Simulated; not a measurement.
# GaPNH (triplet): one geometry, many settings

Aim: run GaPNH (triplet) at one geometry under a spread of methods and options, and see what each costs and gives.

Method: the settings change from run to run; program: unnamed code, Gaussian basis.

35 further runs of the same task are left out: 8 for a known fault of the program, 9 that didn't finish, 18 set aside as unsound or not needed. Runs told in other sessions of the task aren't counted.

### Step 1. What is computed

The geometry is a PBE0/def2-TZVP stationary point (not a proven minimum). No spin-orbit coupling is included. The filled d shell of Ga may be among the frozen orbitals whatever the setting's name suggests.

4 atoms, charge 0, spin multiplicity 3.

Atoms are counted from 1 here; the program's logs count them from 0.

Bond lengths: Ga1–N3 1.927 Å, P2–N3 1.679 Å, N3–H4 1.015 Å. Angles: Ga1–N3–P2 122.2°, Ga1–N3–H4 121.1°, P2–N3–H4 116.7°.

Coordinates:

```
Ga    0.00000    0.06806    1.07426
P     0.00000    0.22478   -2.08076
N     0.00000   -0.71213   -0.68753
H     0.00000   -1.71921   -0.81547
```

### Step 2. HF (UHF)/cc-pVDZ

in.yaml

```yaml
crystal:
  periodic: [false, false, false]
  atoms:
    - {symbol: Ga, position_ang: [0.000000, 0.068058, 1.074262]}
    - {symbol: P, position_ang: [0.000000, 0.224776, -2.080757]}
    - {symbol: N, position_ang: [0.000000, -0.712125, -0.687525]}
    - {symbol: H, position_ang: [0.000000, -1.719206, -0.815467]}
basis:
  gaussian: {orbitals: cc-pVDZ}
magnetization: {spin_polarized: true, initial_magnetization: 2}
hamiltonian: {xc: hf}
scf: {lower_state_search: light}
output: {orbitals: {seedname: orbitals}}
```

Command:

```bash
> dft run in.yaml --threads 1 --pin off --events-out ev --progress --plain --max-ram 2393MiB
```

The log of the run:

```text
Functional definition: HF
  name "HF"
  cite "Fock, Z. Phys. 61, 126 (1930) doi:10.1007/BF01340294"
  parent pbe
  exchange = exact_x
  correlation = 0
696 factors; integrals over basis functions are off by at most 1.4e-3 eV
mean field evaluation 1: about -63100.4895 eV, gradient 2.0e1 eV
mean field evaluation 2: about -63100.4971 eV, gradient 2.0e1 eV
mean field evaluation 4: about -63102.6993 eV, gradient 2.6e0 eV
mean field evaluation 8: about -63102.8049 eV, gradient 1.9e-1 eV
mean field evaluation 16: about -63102.5483 eV, gradient 1.5e0 eV
mean field evaluation 32: about -63102.2316 eV, gradient 2.8e0 eV
mean field evaluation 64: about -63101.8053 eV, gradient 1.4e1 eV
mean field -63102.80682007 eV, -2318.9853780190 hartree, gradient 2.4e-5 eV, S^2 2.031874; 2 other end points of the search recorded, 0 dependent functions left out
reference -63102.80682007 eV, -2318.9853780190 hartree; 28, 26 occupied and 36, 38 virtual orbitals, 696 factors
Total energy: -63102.80682007 eV, -2318.9853780190 hartree
```

Run time: 3.5 s. Hardware: 1 thread of Arm Neoverse V1, shared host.

From the report: ⟨S²⟩ of the determinant 2.032 (pure triplet: 2.00).

### Step 3. MP2 on ROHF/cc-pVDZ

in.yaml: that of step 2 with these lines changed.

```diff
@@ -9,5 +9,4 @@
   gaussian: {orbitals: cc-pVDZ}
-magnetization: {spin_polarized: true, initial_magnetization: 2}
-hamiltonian: {xc: hf}
-scf: {lower_state_search: light}
-output: {orbitals: {seedname: orbitals}}
+magnetization: {spin_polarized: false, initial_magnetization: 2}
+correlation: {method: mp2, electrons: outside_noble_gas}
+output: {forces: true}
```

Launched as before.

The log of the run:

```text
Functional definition: HF
  name "HF"
  cite "Fock, Z. Phys. 61, 126 (1930) doi:10.1007/BF01340294"
  parent pbe
  exchange = exact_x
  correlation = 0
696 factors; integrals over basis functions are off by at most 1.4e-3 eV
mean field evaluation 1: about -63100.4458 eV, gradient 2.8e1 eV
mean field evaluation 2: about -63100.4534 eV, gradient 2.8e1 eV
mean field evaluation 4: about -63102.5596 eV, gradient 4.0e0 eV
mean field evaluation 8: about -63102.6369 eV, gradient 1.3e-3 eV
mean field evaluation 16: about -63102.5919 eV, gradient 2.5e0 eV
mean field evaluation 32: about -63102.6369 eV, gradient 2.3e-6 eV
mean field -63102.63694845 eV, -2318.9791353521 hartree, gradient 2.3e-6 eV, S^2 2.000000; 2 other end points of the search recorded, 0 dependent functions left out
20 core orbitals not correlated: weight in the atoms' cores, before any rotation towards them, 0.920 or more for the frozen orbitals, at most 0.079 for the correlated occupied ones
reference -63102.63694845 eV, -2318.9791353521 hartree; 8, 6 occupied and 36, 38 virtual orbitals, 696 factors
second order -8.05765775 eV of doubles, -0.08714275 eV of singles
the calculation of the forces begins
Total energy: -63110.78174896 eV, -2319.2784512498 hartree
Atom 0 at     0.000000     0.068058     1.074262 Å, force     0.000000     0.090438     0.277290 eV/Å
Atom 1 at     0.000000     0.224776    -2.080757 Å, force    -0.000000     0.779307    -1.270442 eV/Å
Atom 2 at     0.000000    -0.712125    -0.687525 Å, force    -0.000000    -0.340481     1.107574 eV/Å
Atom 3 at     0.000000    -1.719206    -0.815467 Å, force     0.000000    -0.529264    -0.114423 eV/Å
Dipole moment:     0.000000    -0.304632     0.258230 e Å
```

Run time: 6 s. Hardware: 1 thread of Arm Neoverse V1, shared host.

### Step 4. MP2 on UHF/cc-pVDZ

in.yaml: that of step 3 with these lines changed.

```diff
@@ -9,4 +9,4 @@
   gaussian: {orbitals: cc-pVDZ}
-magnetization: {spin_polarized: false, initial_magnetization: 2}
-correlation: {method: mp2, electrons: outside_noble_gas}
+magnetization: {spin_polarized: true, initial_magnetization: 2}
+correlation: {method: mp2, electrons: valence}
 output: {forces: true}
```

Launched as before.

The log of the run:

```text
Functional definition: HF
  name "HF"
  cite "Fock, Z. Phys. 61, 126 (1930) doi:10.1007/BF01340294"
  parent pbe
  exchange = exact_x
  correlation = 0
696 factors; integrals over basis functions are off by at most 1.4e-3 eV
mean field evaluation 1: about -63100.4895 eV, gradient 2.0e1 eV
mean field evaluation 2: about -63100.4971 eV, gradient 2.0e1 eV
mean field evaluation 4: about -63102.6993 eV, gradient 2.6e0 eV
mean field evaluation 8: about -63102.8049 eV, gradient 1.9e-1 eV
mean field evaluation 16: about -63102.8020 eV, gradient 1.5e-1 eV
mean field -63102.80682007 eV, -2318.9853780190 hartree, gradient 9.2e-6 eV, S^2 2.031874; 4 other end points of the search recorded, 0 dependent functions left out
15 core orbitals not correlated: weight in the atoms' cores, before any rotation towards them, 1.000 or more for the frozen orbitals, at most 0.000 for the correlated occupied ones
reference -63102.80682007 eV, -2318.9853780190 hartree; 13, 11 occupied and 36, 38 virtual orbitals, 696 factors
second order -8.39458678 eV of doubles, -0.00000000 eV of singles
the calculation of the forces begins
Total energy: -63111.20140686 eV, -2319.2938733932 hartree
Atom 0 at     0.000000     0.068058     1.074262 Å, force     0.000000     0.018711     0.116689 eV/Å
Atom 1 at     0.000000     0.224776    -2.080757 Å, force     0.000000     0.799047    -1.290585 eV/Å
Atom 2 at     0.000000    -0.712125    -0.687525 Å, force    -0.000000    -0.287585     1.278802 eV/Å
Atom 3 at     0.000000    -1.719206    -0.815467 Å, force     0.000000    -0.530173    -0.104906 eV/Å
Dipole moment:     0.000000    -0.303609     0.248664 e Å
```

Wall time 4.3 s (1 thread of Arm Neoverse V1, shared host).

From the report: ⟨S²⟩ of the determinant 2.032 (pure triplet: 2.00).

### Step 5. BCCD(T) on UHF/cc-pVDZ

in.yaml: that of step 4 with these lines changed.

```diff
@@ -10,3 +10,3 @@
 magnetization: {spin_polarized: true, initial_magnetization: 2}
-correlation: {method: mp2, electrons: valence}
+correlation: {method: bccd_t, electrons: outside_noble_gas}
 output: {forces: true}
```

Launched as before.

The log of the run:

```text
Functional definition: HF
  name "HF"
  cite "Fock, Z. Phys. 61, 126 (1930) doi:10.1007/BF01340294"
  parent pbe
  exchange = exact_x
  correlation = 0
696 factors; integrals over basis functions are off by at most 1.4e-3 eV
mean field evaluation 1: about -63100.4895 eV, gradient 2.0e1 eV
mean field evaluation 2: about -63100.4971 eV, gradient 2.0e1 eV
mean field evaluation 4: about -63102.6993 eV, gradient 2.6e0 eV
mean field evaluation 8: about -63102.8049 eV, gradient 1.9e-1 eV
mean field evaluation 16: about -63102.7779 eV, gradient 7.8e-1 eV
mean field evaluation 32: about -63101.5176 eV, gradient 5.0e0 eV
mean field evaluation 64: about -63099.9218 eV, gradient 2.7e-4 eV
mean field evaluation 96: about -63100.0389 eV, gradient 3.0e-2 eV
mean field evaluation 128: about -63099.5410 eV, gradient 6.3e-4 eV
mean field -63102.80682007 eV, -2318.9853780190 hartree, gradient 9.2e-6 eV, S^2 2.031874; 7 other end points of the search recorded, 0 dependent functions left out
determinant -63102.80682007 eV, -2318.9853780190 hartree, with singles and doubles -63111.59520420 eV, -2319.3083451788 hartree
determinant -63100.03890555 eV, -2318.8836590363 hartree, with singles and doubles -63108.15224410 eV, -2319.1818187289 hartree
determinant -63099.92182593 eV, -2318.8793564396 hartree, with singles and doubles -63109.10933108 eV, -2319.2169910266 hartree
determinant -63099.54098803 eV, -2318.8653609052 hartree, with singles and doubles -63108.58487837 eV, -2319.1977177450 hartree
20 core orbitals not correlated: weight in the atoms' cores, before any rotation towards them, 0.914 or more for the frozen orbitals, at most 0.085 for the correlated occupied ones
reference -63102.80682007 eV, -2318.9853780190 hartree; 8, 6 occupied and 36, 38 virtual orbitals, 696 factors
second order -7.92730094 eV of doubles, -0.00000000 eV of singles
cycle   1  -8.76118554 eV  change    2.7e-2 eV  update   1.0e-2
cycle   2  -8.76706463 eV  change   -5.9e-3 eV  update   4.3e-3
cycle   3  -8.76579014 eV  change    1.3e-3 eV  update   2.3e-3
cycle   4  -8.76351587 eV  change    2.3e-3 eV  update   1.4e-3
cycle   5  -8.76447417 eV  change   -9.6e-4 eV  update   6.7e-4
cycle   6  -8.76467958 eV  change   -2.1e-4 eV  update   2.8e-4
cycle   7  -8.76462739 eV  change    5.2e-5 eV  update   1.1e-4
cycle   8  -8.76461612 eV  change    1.1e-5 eV  update   5.4e-5
cycle   9  -8.76460531 eV  change    1.1e-5 eV  update   2.1e-5
cycle  10  -8.76459897 eV  change    6.3e-6 eV  update   8.5e-6
cycle  11  -8.76460082 eV  change   -1.8e-6 eV  update   3.7e-6
cycle  12  -8.76460021 eV  change    6.1e-7 eV  update   1.6e-6
cycle  13  -8.76460101 eV  change   -8.0e-7 eV  update   6.9e-7
cycle  14  -8.76460099 eV  change    2.6e-8 eV  update   3.8e-7
cycle  15  -8.76460104 eV  change   -5.1e-8 eV  update   1.9e-7
perturbative correction -0.32107546 eV, -0.0117993055 hartree
the calculation of the forces begins
Total energy: -63111.89249657 eV, -2319.3192704718 hartree
Atom 0 at     0.000000     0.068058     1.074262 Å, force    -0.000000     0.114410     0.328885 eV/Å
Atom 1 at     0.000000     0.224776    -2.080757 Å, force     0.000000     0.871635    -1.394403 eV/Å
Atom 2 at     0.000000    -0.712125    -0.687525 Å, force     0.000000    -0.412300     1.175151 eV/Å
Atom 3 at     0.000000    -1.719206    -0.815467 Å, force     0.000000    -0.573745    -0.109634 eV/Å
Dipole moment:    -0.000000    -0.294322     0.239344 e Å
```

It took 20 s on 1 thread of Arm Neoverse V1, shared host; peak memory 0.3 GiB.

From the report: ⟨S²⟩ of the determinant 2.032 (pure triplet: 2.00); correlation -9.0857 eV; largest double amplitude 0.06.

### Step 6. All runs side by side

Where basis and cores are those of an earlier UCCSDT(Q)/cc-pVDZ run (-63111.9425 eV), and the records show the same count of frozen orbitals and kind of state, the miss against it is given; a blank cell means that this couldn't be shown.

```csv
level,correlated,functions,energy (eV),from UCCSDT(Q) (meV),time
HF (UHF)/cc-pVDZ,,64,-63102.8068,9135.7,3.5 s
MP2 on ROHF/cc-pVDZ,outside noble gas,64,-63110.7817,1160.8,6 s
MP2 on UHF/cc-pVDZ,valence,64,-63111.2014,,4.3 s
BCCD(T) on UHF/cc-pVDZ,outside noble gas,64,-63111.8925,50.0,20 s
```

### Step 7. Outcome

| quantity | value |
| --- | --- |
| runs | 4 |
| quickest | HF (UHF)/cc-pVDZ, 3.5 s |
| slowest | BCCD(T) on UHF/cc-pVDZ, 20 s |

In words: Total energies in different bases, with other cores or another treatment of relativity can't be set against each other. «valence» and «outside noble gas» are the program's key words; the logs give how many orbitals each freezes, and for Ga to Kr the 3d shell needn't follow the word's plain sense. BCCD(T) on UHF/cc-pVDZ took 6 times as long as HF (UHF)/cc-pVDZ; the jobs differ in more than the method. Among the correlated runs with a miss given, it spans +50 to +1161 meV. Hartree-Fock, CASSCF and CASCI lack dynamic correlation by design.
